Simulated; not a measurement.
**C2H13GaGeSi2: one molecule under many settings**

Aim: run C2H13GaGeSi2 under a spread of inputs, and see what each costs and gives.

Program: an electronic-structure code, Gaussian basis. Level of theory: the settings change from run to run. These are calculated values, not measurements.

### 1 The molecule

The structure was relaxed beforehand with PBE0-D4 in a triple-zeta def2 set.

SMILES `[CH3][Ga]([SiH3])[GeH]([CH3])[SiH3]`, 19 atoms, charge 0, spin multiplicity 1.

Atoms are counted from 1 here; the program's logs count them from 0.

Bond lengths: C1–Ga2 1.976 Å, C1–H7 1.093 Å, C1–H8 1.090 Å, C1–H9 1.095 Å, Ga2–Si3 2.421 Å, Ga2–Ge4 2.452 Å, Si3–H10 1.491 Å, Si3–H11 1.491 Å, Si3–H12 1.493 Å, Ge4–C5 1.972 Å, Ge4–Si6 2.387 Å, Ge4–H13 1.548 Å, C5–H14 1.091 Å, C5–H15 1.091 Å, C5–H16 1.091 Å, Si6–H17 1.488 Å, Si6–H18 1.491 Å, Si6–H19 1.489 Å. Angles: Ga2–C1–H7 110.9°, Ga2–C1–H8 112.7°, Ga2–C1–H9 108.5°, H7–C1–H8 109.3°, H7–C1–H9 107.1°, H8–C1–H9 108.2°, C1–Ga2–Si3 122.7°, C1–Ga2–Ge4 118.9°, Si3–Ga2–Ge4 118.4°, Ga2–Si3–H10 113.9°, Ga2–Si3–H11 111.1°, Ga2–Si3–H12 109.2°, H10–Si3–H11 107.8°, H10–Si3–H12 107.3°, H11–Si3–H12 107.1°, Ga2–Ge4–C5 114.2°, Ga2–Ge4–Si6 108.2°, Ga2–Ge4–H13 110.6° and more.

### 2 wPBEh/def2-TZVPP

Options: coordinates scaled by 1.05, high accuracy.

Input file in.yaml:

```yaml
crystal:
  periodic: [false, false, false]
  atoms:
    - {symbol: C, position_ang: [-2.041264, -1.847437, -0.739858]}
    - {symbol: Ga, position_ang: [-0.190393, -1.301510, 0.021173]}
    - {symbol: Si, position_ang: [1.133601, -2.784174, 1.606362]}
    - {symbol: Ge, position_ang: [0.765104, 1.013419, -0.576827]}
    - {symbol: C, position_ang: [-0.154068, 1.919297, -2.195524]}
    - {symbol: Si, position_ang: [0.543070, 2.492887, 1.433430]}
    - {symbol: H, position_ang: [-2.107237, -1.612758, -1.860814]}
    - {symbol: H, position_ang: [-2.280544, -2.954067, -0.569834]}
    - {symbol: H, position_ang: [-2.850111, -1.220076, -0.215743]}
    - {symbol: H, position_ang: [0.298794, -3.953054, 2.228623]}
    - {symbol: H, position_ang: [1.741720, -1.950803, 2.783428]}
    - {symbol: H, position_ang: [2.333170, -3.428261, 0.830057]}
    - {symbol: H, position_ang: [2.358934, 0.912614, -0.881455]}
    - {symbol: H, position_ang: [0.294782, 2.956235, -2.381775]}
    - {symbol: H, position_ang: [-1.276096, 2.033628, -1.996545]}
    - {symbol: H, position_ang: [-0.013437, 1.283429, -3.137538]}
    - {symbol: H, position_ang: [1.318798, 1.887451, 2.647647]}
    - {symbol: H, position_ang: [-0.962648, 2.619243, 1.841256]}
    - {symbol: H, position_ang: [1.087812, 3.933915, 1.163968]}
basis:
  gaussian: {orbitals: def2-TZVPP}
hamiltonian: {xc: {name: wPBEh}}
accuracy: high
output: {forces: true}
```

Run with:

```sh
$ dft run in.yaml --threads 4 --pin off --events-out ev --progress --plain --max-ram 46080MiB --backend cuda --devices 0, --max-vram 37GiB
```

Output, shortened:

```text
Functional definition: wPBEh
  name "wPBEh"
  cite "Heyd, Scuseria & Ernzerhof, J. Chem. Phys. 118, 8207 (2003) doi:10.1063/1.1564060"
  cite "Krukau, Vydrov, Izmaylov & Scuseria, J. Chem. Phys. 125, 224106 (2006) doi:10.1063/1.2404663"
  cite "Heyd & Scuseria, J. Chem. Phys. 120, 7274 (2004) doi:10.1063/1.1668634"
  cite "Ernzerhof & Perdew, J. Chem. Phys. 109, 3313 (1998) doi:10.1063/1.476928"
  cite "Perdew, Burke & Ernzerhof, Phys. Rev. Lett. 77, 3865 (1996) doi:10.1103/PhysRevLett.77.3865"
  parent pbe
[...]
7505 factors; integrals over basis functions are off by at most 1.1e-7 eV
185 factors; integrals over basis functions are off by at most 1.4e-9 eV
[...]
mean field -126915.94320068 eV, -4664.0748859091 hartree, gradient 2.3e-8 eV, S^2 0.000000; 0 other end points of the search recorded, 0 dependent functions left out
[...]
reference -126915.94320707 eV, -4664.0748861436 hartree; 58, 58 occupied and 366, 366 virtual orbitals, 7505 factors
Total energy: -126915.94320707 eV, -4664.0748861436 hartree
Atom 0 at    -2.041264    -1.847437    -0.739858 Å, force    -0.576754    -0.048754    -0.183103 eV/Å
Atom 1 at    -0.190393    -1.301510     0.021173 Å, force    -0.349628    -0.106383    -0.119769 eV/Å
Atom 2 at     1.133601    -2.784174     1.606362 Å, force     0.295674    -0.248444     0.234615 eV/Å
Atom 3 at     0.765104     1.013419    -0.576827 Å, force     0.073480     0.349336    -0.239888 eV/Å
Atom 4 at    -0.154068     1.919297    -2.195524 Å, force    -0.221641     0.213654    -0.386305 eV/Å
Atom 5 at     0.543070     2.492887     1.433430 Å, force    -0.054627     0.182993     0.226353 eV/Å
Atom 6 at    -2.107237    -1.612758    -1.860814 Å, force     0.120044    -0.337136     1.579014 eV/Å
Atom 7 at    -2.280544    -2.954067    -0.569834 Å, force     0.363433     1.564447    -0.236667 eV/Å
Atom 8 at    -2.850111    -1.220076    -0.215743 Å, force     1.139161    -0.876725    -0.718086 eV/Å
Atom 9 at     0.298794    -3.953054     2.228623 Å, force     0.602258     0.854943    -0.455047 eV/Å
Atom 10 at     1.741720    -1.950803     2.783428 Å, force    -0.447728    -0.609050    -0.857201 eV/Å
Atom 11 at     2.333170    -3.428261     0.830057 Å, force    -0.869741     0.463264     0.567704 eV/Å
Atom 12 at     2.358934     0.912614    -0.881455 Å, force    -1.026314     0.074956     0.174745 eV/Å
Atom 13 at     0.294782     2.956235    -2.381775 Å, force    -0.612292    -1.477893     0.292258 eV/Å
Atom 14 at    -1.276096     2.033628    -1.996545 Å, force     1.602682    -0.176582    -0.250713 eV/Å
Atom 15 at    -0.013437     1.283429    -3.137538 Å, force    -0.177253     0.879578     1.354317 eV/Å
Atom 16 at     1.318798     1.887451     2.647647 Å, force    -0.567520     0.445522    -0.892071 eV/Å
Atom 17 at    -0.962648     2.619243     1.841256 Å, force     1.102913    -0.092321    -0.293982 eV/Å
Atom 18 at     1.087812     3.933915     1.163968 Å, force    -0.396146    -1.055406     0.203825 eV/Å
Dipole moment:    -0.227268    -0.046995    -0.251892 e Å
```

It took 13 s on 1 × H100 (card shared with other runs) with 4 threads of AMD EPYC 7R13, shared host; peak host memory 1.8 GiB.

Largest force 1.632 eV/Å, dipole 1.65 D.

### 3 wPBEh/def2-TZVPD

Options: atoms shaken by 0.08 Å.

Input file in.yaml:

```yaml
crystal:
  periodic: [false, false, false]
  atoms:
    - {symbol: C, position_ang: [-2.101858, -1.704871, -0.741963]}
    - {symbol: Ga, position_ang: [-0.049142, -1.220351, 0.072890]}
    - {symbol: Si, position_ang: [1.044415, -2.729825, 1.473623]}
    - {symbol: Ge, position_ang: [0.761890, 0.884808, -0.553424]}
    - {symbol: C, position_ang: [-0.084027, 1.818887, -2.135515]}
    - {symbol: Si, position_ang: [0.574673, 2.468106, 1.361556]}
    - {symbol: H, position_ang: [-2.029104, -1.563252, -1.764851]}
    - {symbol: H, position_ang: [-2.212810, -2.813615, -0.511873]}
    - {symbol: H, position_ang: [-2.833603, -1.265516, -0.215110]}
    - {symbol: H, position_ang: [0.154564, -3.765970, 2.096412]}
    - {symbol: H, position_ang: [1.566269, -1.860071, 2.637020]}
    - {symbol: H, position_ang: [2.085916, -3.218851, 0.870835]}
    - {symbol: H, position_ang: [2.135302, 0.818978, -0.825154]}
    - {symbol: H, position_ang: [0.165599, 2.729093, -2.224184]}
    - {symbol: H, position_ang: [-1.245305, 1.894437, -1.918487]}
    - {symbol: H, position_ang: [-0.076063, 1.102746, -2.982193]}
    - {symbol: H, position_ang: [1.382109, 1.895795, 2.559543]}
    - {symbol: H, position_ang: [-0.775829, 2.446451, 1.695494]}
    - {symbol: H, position_ang: [1.107936, 3.789681, 1.158823]}
basis:
  gaussian: {orbitals: def2-TZVPD}
hamiltonian: {xc: {name: wPBEh}}
output: {forces: true}
```

Same command.

Output, shortened:

```text
Functional definition: wPBEh
  name "wPBEh"
  cite "Heyd, Scuseria & Ernzerhof, J. Chem. Phys. 118, 8207 (2003) doi:10.1063/1.1564060"
  cite "Krukau, Vydrov, Izmaylov & Scuseria, J. Chem. Phys. 125, 224106 (2006) doi:10.1063/1.2404663"
  cite "Heyd & Scuseria, J. Chem. Phys. 120, 7274 (2004) doi:10.1063/1.1668634"
  cite "Ernzerhof & Perdew, J. Chem. Phys. 109, 3313 (1998) doi:10.1063/1.476928"
  cite "Perdew, Burke & Ernzerhof, Phys. Rev. Lett. 77, 3865 (1996) doi:10.1103/PhysRevLett.77.3865"
  parent pbe
[...]
2453 factors; their error is unknown
314 factors; integrals over basis functions are off by at most 3.7e-7 eV
[...]
mean field -126914.30321025 eV, -4664.0146173721 hartree, gradient 4.8e-5 eV, S^2 0.000000; 0 other end points of the search recorded, 0 dependent functions left out
[...]
Atom 9 at     0.154564    -3.765970     2.096412 Å, force     0.201796     0.040047    -0.220833 eV/Å
Atom 10 at     1.566269    -1.860071     2.637020 Å, force    -0.218193    -0.477526    -0.519652 eV/Å
Atom 11 at     2.085916    -3.218851     0.870835 Å, force     4.065306    -2.163976    -2.316260 eV/Å
Atom 12 at     2.135302     0.818978    -0.825154 Å, force     3.290585    -0.163789    -0.648772 eV/Å
Atom 13 at     0.165599     2.729093    -2.224184 Å, force     2.612840     6.642427    -1.289981 eV/Å
Atom 14 at    -1.245305     1.894437    -1.918487 Å, force     2.081916    -0.292646    -0.156571 eV/Å
Atom 15 at    -0.076063     1.102746    -2.982193 Å, force     0.510897     0.982719     0.105385 eV/Å
Atom 16 at     1.382109     1.895795     2.559543 Å, force    -0.558260     0.298814    -0.714056 eV/Å
Atom 17 at    -0.775829     2.446451     1.695494 Å, force    -2.022502     0.267983     0.613225 eV/Å
Atom 18 at     1.107936     3.789681     1.158823 Å, force     0.160045     0.882527    -0.332634 eV/Å
Dipole moment:     0.000687    -0.051261    -0.182586 e Å
```

Run time: 5.5 s. Hardware: 1 × H100 (card shared with other runs) with 4 threads of AMD EPYC 7R13, shared host.

Largest force 9.570 eV/Å, dipole 0.91 D.

### 4 LC-wPBE/cc-pVTZ

This run has multiplicity 3, high accuracy.

Input file in.yaml:

```yaml
crystal:
  periodic: [false, false, false]
  atoms:
    - {symbol: C, position_ang: [-1.944061, -1.759464, -0.704627]}
    - {symbol: Ga, position_ang: [-0.181327, -1.239533, 0.020165]}
    - {symbol: Si, position_ang: [1.079620, -2.651594, 1.529869]}
    - {symbol: Ge, position_ang: [0.728671, 0.965161, -0.549359]}
    - {symbol: C, position_ang: [-0.146731, 1.827902, -2.090975]}
    - {symbol: Si, position_ang: [0.517210, 2.374178, 1.365171]}
    - {symbol: H, position_ang: [-2.006892, -1.535960, -1.772203]}
    - {symbol: H, position_ang: [-2.171946, -2.813397, -0.542699]}
    - {symbol: H, position_ang: [-2.714391, -1.161977, -0.205470]}
    - {symbol: H, position_ang: [0.284566, -3.764813, 2.122498]}
    - {symbol: H, position_ang: [1.658781, -1.857908, 2.650884]}
    - {symbol: H, position_ang: [2.222067, -3.265011, 0.790530]}
    - {symbol: H, position_ang: [2.246604, 0.869156, -0.839481]}
    - {symbol: H, position_ang: [0.280745, 2.815462, -2.268357]}
    - {symbol: H, position_ang: [-1.215329, 1.936789, -1.901471]}
    - {symbol: H, position_ang: [-0.012797, 1.222313, -2.988131]}
    - {symbol: H, position_ang: [1.255998, 1.797573, 2.521568]}
    - {symbol: H, position_ang: [-0.916807, 2.494517, 1.753577]}
    - {symbol: H, position_ang: [1.036011, 3.746585, 1.108541]}
basis:
  gaussian: {orbitals: cc-pVTZ}
magnetization: {spin_polarized: true, initial_magnetization: 2}
hamiltonian: {xc: {name: LC-wPBE}}
accuracy: high
output: {forces: true}
```

Launched as before.

Output, shortened:

```text
Functional definition: LC-wPBE
  name "LC-wPBE"
  cite "Vydrov & Scuseria, J. Chem. Phys. 125, 234109 (2006) doi:10.1063/1.2409292"
  cite "Heyd & Scuseria, J. Chem. Phys. 120, 7274 (2004) doi:10.1063/1.1668634"
  cite "Ernzerhof & Perdew, J. Chem. Phys. 109, 3313 (1998) doi:10.1063/1.476928"
  cite "Perdew, Burke & Ernzerhof, Phys. Rev. Lett. 77, 3865 (1996) doi:10.1103/PhysRevLett.77.3865"
  parent pbe
[...]
7076 factors; integrals over basis functions are off by at most 8.2e-8 eV
1401 factors; integrals over basis functions are off by at most 2.6e-9 eV
[...]
mean field -126917.78499565 eV, -4664.1425706255 hartree, gradient 9.8e-8 eV, S^2 2.017177; 2 other end points of the search recorded, 0 dependent functions left out
[...]
reference -126917.78499565 eV, -4664.1425706256 hartree; 59, 57 occupied and 337, 339 virtual orbitals, 7076 factors
[...]
Atom 9 at     0.284566    -3.764813     2.122498 Å, force    -0.251422     0.209595    -0.236447 eV/Å
Atom 10 at     1.658781    -1.857908     2.650884 Å, force    -0.023158    -0.069790    -0.042151 eV/Å
Atom 11 at     2.222067    -3.265011     0.790530 Å, force    -0.062728    -0.018487     0.091720 eV/Å
Atom 12 at     2.246604     0.869156    -0.839481 Å, force    -0.241345    -0.190169    -0.019721 eV/Å
Atom 13 at     0.280745     2.815462    -2.268357 Å, force     0.138586    -0.075041     0.193797 eV/Å
Atom 14 at    -1.215329     1.936789    -1.901471 Å, force     0.082535     0.007780    -0.029553 eV/Å
Atom 15 at    -0.012797     1.222313    -2.988131 Å, force    -0.018884     0.076677     0.041220 eV/Å
Atom 16 at     1.255998     1.797573     2.521568 Å, force     0.004544    -0.003517    -0.143941 eV/Å
Atom 17 at    -0.916807     2.494517     1.753577 Å, force     0.096968    -0.016666    -0.098211 eV/Å
Atom 18 at     1.036011     3.746585     1.108541 Å, force     0.059366    -0.039560    -0.129731 eV/Å
Dipole moment:    -0.005738     0.425871    -0.239681 e Å
```

Wall time 20 s (1 × H100 (card shared with other runs) with 4 threads of AMD EPYC 7R13, shared host); peak host memory 1.8 GiB.

Largest force 1.682 eV/Å, dipole 2.35 D, ⟨S²⟩ 2.017.

### 5 B97/aug-pcseg-2

in.yaml: that of step 4 with these lines changed.

```diff
@@ -23,6 +23,4 @@
 basis:
-  gaussian: {orbitals: cc-pVTZ}
-magnetization: {spin_polarized: true, initial_magnetization: 2}
-hamiltonian: {xc: {name: LC-wPBE}}
-accuracy: high
+  gaussian: {orbitals: aug-pcseg-2}
+hamiltonian: {xc: {name: B97}}
 output: {forces: true}
```

The command is unchanged.

Output, shortened:

```text
Functional definition: B97
  name "B97"
  cite "Becke, J. Chem. Phys. 107, 8554 (1997) doi:10.1063/1.475007"
[...]
      + integral(e_c_pw_opposite_spin*poly(b97_u_opposite, cos0, cos1, cos2))
2823 factors; their error is unknown
[...]
mean field -126934.14432782 eV, -4664.7437649941 hartree, gradient 1.8e-5 eV, S^2 0.000000; 0 other end points of the search recorded, 0 dependent functions left out
[...]
reference -126934.14439509 eV, -4664.7437674661 hartree; 58, 58 occupied and 551, 551 virtual orbitals, 2823 factors
Total energy: -126934.14439509 eV, -4664.7437674661 hartree
Atom 0 at    -1.944061    -1.759464    -0.704627 Å, force    -0.163646    -0.052806    -0.064859 eV/Å
Atom 1 at    -0.181327    -1.239533     0.020165 Å, force     0.039752    -0.041984     0.010516 eV/Å
Atom 2 at     1.079620    -2.651594     1.529869 Å, force     0.097028    -0.128239     0.124415 eV/Å
[...]
Atom 9 at     0.284566    -3.764813     2.122498 Å, force     0.016957     0.007260     0.000218 eV/Å
Atom 10 at     1.658781    -1.857908     2.650884 Å, force    -0.001854    -0.019831    -0.006943 eV/Å
Atom 11 at     2.222067    -3.265011     0.790530 Å, force    -0.008368     0.001355     0.013577 eV/Å
Atom 12 at     2.246604     0.869156    -0.839481 Å, force     0.044920     0.001216    -0.013318 eV/Å
Atom 13 at     0.280745     2.815462    -2.268357 Å, force    -0.001489     0.021994    -0.018310 eV/Å
Atom 14 at    -1.215329     1.936789    -1.901471 Å, force    -0.019924     0.011606    -0.013139 eV/Å
Atom 15 at    -0.012797     1.222313    -2.988131 Å, force    -0.004200     0.001308    -0.026716 eV/Å
Atom 16 at     1.255998     1.797573     2.521568 Å, force    -0.011996     0.021576    -0.007320 eV/Å
Atom 17 at    -0.916807     2.494517     1.753577 Å, force     0.019931     0.007144     0.004085 eV/Å
Atom 18 at     1.036011     3.746585     1.108541 Å, force    -0.009080    -0.011265     0.016405 eV/Å
Dipole moment:    -0.229240    -0.029461    -0.264093 e Å
```

It took 6 s on 1 × H100 (card shared with other runs) with 4 threads of AMD EPYC 7R13, shared host; peak host memory 1.5 GiB.

Largest force 0.229 eV/Å, dipole 1.69 D.

### 6 CAM-B3LYP/6-31G

Options: charge -1, multiplicity 2, restricted open-shell orbitals, coordinates scaled by 1.12, density fitting with def2-universal-jkfit, D4 dispersion.

Input file in.yaml:

```yaml
crystal:
  periodic: [false, false, false]
  atoms:
    - {symbol: C, position_ang: [-2.177348, -1.970599, -0.789182]}
    - {symbol: Ga, position_ang: [-0.203086, -1.388277, 0.022585]}
    - {symbol: Si, position_ang: [1.209175, -2.969786, 1.713453]}
    - {symbol: Ge, position_ang: [0.816111, 1.080980, -0.615282]}
    - {symbol: C, position_ang: [-0.164339, 2.047250, -2.341892]}
    - {symbol: Si, position_ang: [0.579275, 2.659080, 1.528992]}
    - {symbol: H, position_ang: [-2.247720, -1.720275, -1.984868]}
    - {symbol: H, position_ang: [-2.432580, -3.151005, -0.607823]}
    - {symbol: H, position_ang: [-3.040118, -1.301414, -0.230126]}
    - {symbol: H, position_ang: [0.318714, -4.216591, 2.377198]}
    - {symbol: H, position_ang: [1.857835, -2.080857, 2.968990]}
    - {symbol: H, position_ang: [2.488715, -3.656812, 0.885394]}
    - {symbol: H, position_ang: [2.516196, 0.973455, -0.940219]}
    - {symbol: H, position_ang: [0.314434, 3.153317, -2.540560]}
    - {symbol: H, position_ang: [-1.361169, 2.169203, -2.129648]}
    - {symbol: H, position_ang: [-0.014332, 1.368991, -3.346707]}
    - {symbol: H, position_ang: [1.406717, 2.013282, 2.824156]}
    - {symbol: H, position_ang: [-1.026824, 2.793859, 1.964006]}
    - {symbol: H, position_ang: [1.160332, 4.196176, 1.241566]}
basis:
  gaussian: {orbitals: 6-31G, fitting: {mean_field: def2-universal-jkfit}}
total_charge: -1
magnetization: {spin_polarized: false, initial_magnetization: 1}
hamiltonian: {xc: {name: CAM-B3LYP}, dispersion: d4}
output: {forces: true}
```

Run with:

```sh
$ dft run in.yaml --threads 4 --pin off --events-out ev --progress --plain --max-ram 46080MiB --backend cpu
```

Output, shortened:

```text
Functional definition: CAM-B3LYP
  name "CAM-B3LYP"
  cite "Yanai, Tew & Handy, Chem. Phys. Lett. 393, 51 (2004) doi:10.1016/j.cplett.2004.06.011"
  cite "Iikura, Tsuneda, Yanai & Hirao, J. Chem. Phys. 115, 3540 (2001) doi:10.1063/1.1383587"
  cite "Becke, Phys. Rev. A 38, 3098 (1988) doi:10.1103/PhysRevA.38.3098"
  cite "Lee, Yang & Parr, Phys. Rev. B 37, 785 (1988) doi:10.1103/PhysRevB.37.785"
  cite "Vosko, Wilk & Nusair, Can. J. Phys. 58, 1200 (1980) doi:10.1139/p80-159"
[...]
  # Exact exchange under (alpha + beta erf(omega r))/r, Becke's under what is left of 1/r.
[...]
1172 factors; integrals over basis functions are off by at most 1.1e-1 eV
1172 factors; integrals over basis functions are off by at most 4.6e-7 eV
[...]
Atom 9 at     0.318714    -4.216591     2.377198 Å, force     1.120916     1.238747    -0.618521 eV/Å
Atom 10 at     1.857835    -2.080857     2.968990 Å, force    -0.525541    -1.204472    -1.219192 eV/Å
Atom 11 at     2.488715    -3.656812     0.885394 Å, force    -1.314983     0.606417     1.146835 eV/Å
Atom 12 at     2.516196     0.973455    -0.940219 Å, force    -1.705231     0.370326     0.268710 eV/Å
Atom 13 at     0.314434     3.153317    -2.540560 Å, force    -1.237746    -2.740724     0.444954 eV/Å
Atom 14 at    -1.361169     2.169203    -2.129648 Å, force     3.056618    -0.343227    -0.476327 eV/Å
Atom 15 at    -0.014332     1.368991    -3.346707 Å, force    -0.352127     1.673335     2.593902 eV/Å
Atom 16 at     1.406717     2.013282     2.824156 Å, force    -0.980797     0.840371    -1.388590 eV/Å
Atom 17 at    -1.026824     2.793859     1.964006 Å, force     1.850476    -0.074438    -0.384637 eV/Å
Atom 18 at     1.160332     4.196176     1.241566 Å, force    -0.654884    -1.443035     0.614221 eV/Å
Dipole moment:    -0.216376     0.531616    -0.463410 e Å
```

Wall time 12 s (4 threads of AMD EPYC 7R13, shared host).

Largest force 3.112 eV/Å.

### 7 LC-wPBE/6-31G*

Input file in.yaml:

```yaml
crystal:
  periodic: [false, false, false]
  atoms:
    - {symbol: C, position_ang: [-1.944061, -1.759464, -0.704627]}
    - {symbol: Ga, position_ang: [-0.181327, -1.239533, 0.020165]}
    - {symbol: Si, position_ang: [1.079620, -2.651594, 1.529869]}
    - {symbol: Ge, position_ang: [0.728671, 0.965161, -0.549359]}
    - {symbol: C, position_ang: [-0.146731, 1.827902, -2.090975]}
    - {symbol: Si, position_ang: [0.517210, 2.374178, 1.365171]}
    - {symbol: H, position_ang: [-2.006892, -1.535960, -1.772203]}
    - {symbol: H, position_ang: [-2.171946, -2.813397, -0.542699]}
    - {symbol: H, position_ang: [-2.714391, -1.161977, -0.205470]}
    - {symbol: H, position_ang: [0.284566, -3.764813, 2.122498]}
    - {symbol: H, position_ang: [1.658781, -1.857908, 2.650884]}
    - {symbol: H, position_ang: [2.222067, -3.265011, 0.790530]}
    - {symbol: H, position_ang: [2.246604, 0.869156, -0.839481]}
    - {symbol: H, position_ang: [0.280745, 2.815462, -2.268357]}
    - {symbol: H, position_ang: [-1.215329, 1.936789, -1.901471]}
    - {symbol: H, position_ang: [-0.012797, 1.222313, -2.988131]}
    - {symbol: H, position_ang: [1.255998, 1.797573, 2.521568]}
    - {symbol: H, position_ang: [-0.916807, 2.494517, 1.753577]}
    - {symbol: H, position_ang: [1.036011, 3.746585, 1.108541]}
basis:
  gaussian: {orbitals: "6-31G*"}
hamiltonian: {xc: {name: LC-wPBE}}
output: {forces: true}
```

Launched as before.

Output, shortened:

```text
Functional definition: LC-wPBE
  name "LC-wPBE"
  cite "Vydrov & Scuseria, J. Chem. Phys. 125, 234109 (2006) doi:10.1063/1.2409292"
  cite "Heyd & Scuseria, J. Chem. Phys. 120, 7274 (2004) doi:10.1063/1.1668634"
  cite "Ernzerhof & Perdew, J. Chem. Phys. 109, 3313 (1998) doi:10.1063/1.476928"
  cite "Perdew, Burke & Ernzerhof, Phys. Rev. Lett. 77, 3865 (1996) doi:10.1103/PhysRevLett.77.3865"
  parent pbe
[...]
2081 factors; their error is unknown
648 factors; integrals over basis functions are off by at most 1.1e-5 eV
[...]
mean field -126901.70891792 eV, -4663.5517856657 hartree, gradient 2.0e-5 eV, S^2 0.000000; 0 other end points of the search recorded, 0 dependent functions left out
[...]
reference -126901.70891793 eV, -4663.5517856661 hartree; 58, 58 occupied and 106, 106 virtual orbitals, 2081 factors
Total energy: -126901.70891793 eV, -4663.5517856661 hartree
[...]
Atom 9 at     0.284566    -3.764813     2.122498 Å, force     0.022078     0.035196    -0.017215 eV/Å
Atom 10 at     1.658781    -1.857908     2.650884 Å, force    -0.016748    -0.034362    -0.024959 eV/Å
Atom 11 at     2.222067    -3.265011     0.790530 Å, force    -0.034735     0.009901     0.034583 eV/Å
Atom 12 at     2.246604     0.869156    -0.839481 Å, force    -0.124907     0.000441     0.013333 eV/Å
Atom 13 at     0.280745     2.815462    -2.268357 Å, force     0.013381     0.039701    -0.014743 eV/Å
Atom 14 at    -1.215329     1.936789    -1.901471 Å, force    -0.049293     0.011550    -0.004793 eV/Å
Atom 15 at    -0.012797     1.222313    -2.988131 Å, force    -0.000110    -0.013243    -0.047363 eV/Å
Atom 16 at     1.255998     1.797573     2.521568 Å, force    -0.021041     0.030203    -0.011149 eV/Å
Atom 17 at    -0.916807     2.494517     1.753577 Å, force     0.033447     0.010589     0.014373 eV/Å
Atom 18 at     1.036011     3.746585     1.108541 Å, force    -0.014791    -0.036562     0.019532 eV/Å
Dipole moment:    -0.230814    -0.031289    -0.266809 e Å
```

It took 5.5 s on 4 threads of AMD EPYC 7R13, shared host.

Largest force 0.376 eV/Å, dipole 1.70 D.

(Part 1 of 2 ends here.)
